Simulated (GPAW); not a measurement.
**VPt in GPAW: convergence with density grid spacing (A)**

Crystal: VPt.

```
Pt V
1.0
     2.69408    0.00000    0.00000
     0.00000    2.69408    0.00000
     0.00000    0.00000    3.88000
Pt V
1 1
Direct
  0.00000 0.00000 0.00000
  0.50000 0.50000 0.50000
```

- Program: GPAW 26.7.0
- Task: convergence study
- Functional: LDA
- Potentials or basis: the program's PAW data sets (release 1.2.1) made for this functional
- Cutoff: 600 eV
- Basis: pw
- Grid spacing: 0.24 Å
- k mesh: 6 × 6 × 4
- Occupations: fermi-dirac, width 0.05 eV
- Spin: collinear spin, ferromagnetic start
- Starting moments: [0.0, 2.0] μB

These are the settings of the first run; the series varies density grid spacing (A), with any setting tied to it.

Hardware: 1 thread of Intel(R) Xeon(R) Platinum 8488C (Sapphire Rapids), on a shared host.

| density grid spacing (A) | energy less the tightest run, at zero smearing (meV/atom) | SCF cycles | CPU time (s) | peak memory (GiB) |
| --- | --- | --- | --- | --- |
| 0.24 | -0.05 | 18 | 28 | 0.16 |
| 0.2 | 0.00 | 18 | 30 | 0.16 |
| 0.17 | 0.00 | 18 | 35 | 0.17 |
| 0.15 | 0.00 | 18 | 57 | 0.18 |
| 0.13 | 0.00 | 18 | 72 | 0.2 |
| 0.11 | 0.00 | 18 | 76 | 0.23 |
| 0.09 | 0.00 | 18 | 150 | 0.3 |

Against the tightest run, the energy stays within 1 meV/atom from 0.24 on. The tightest run that finished is the yardstick and may itself not be fully converged.

Caveat, for the tightest run too: the k mesh is coarse (spacing up to 0.40 Å⁻¹), so the values aren't converged. The run has no spin-orbit coupling, so splittings on Pt are missing.
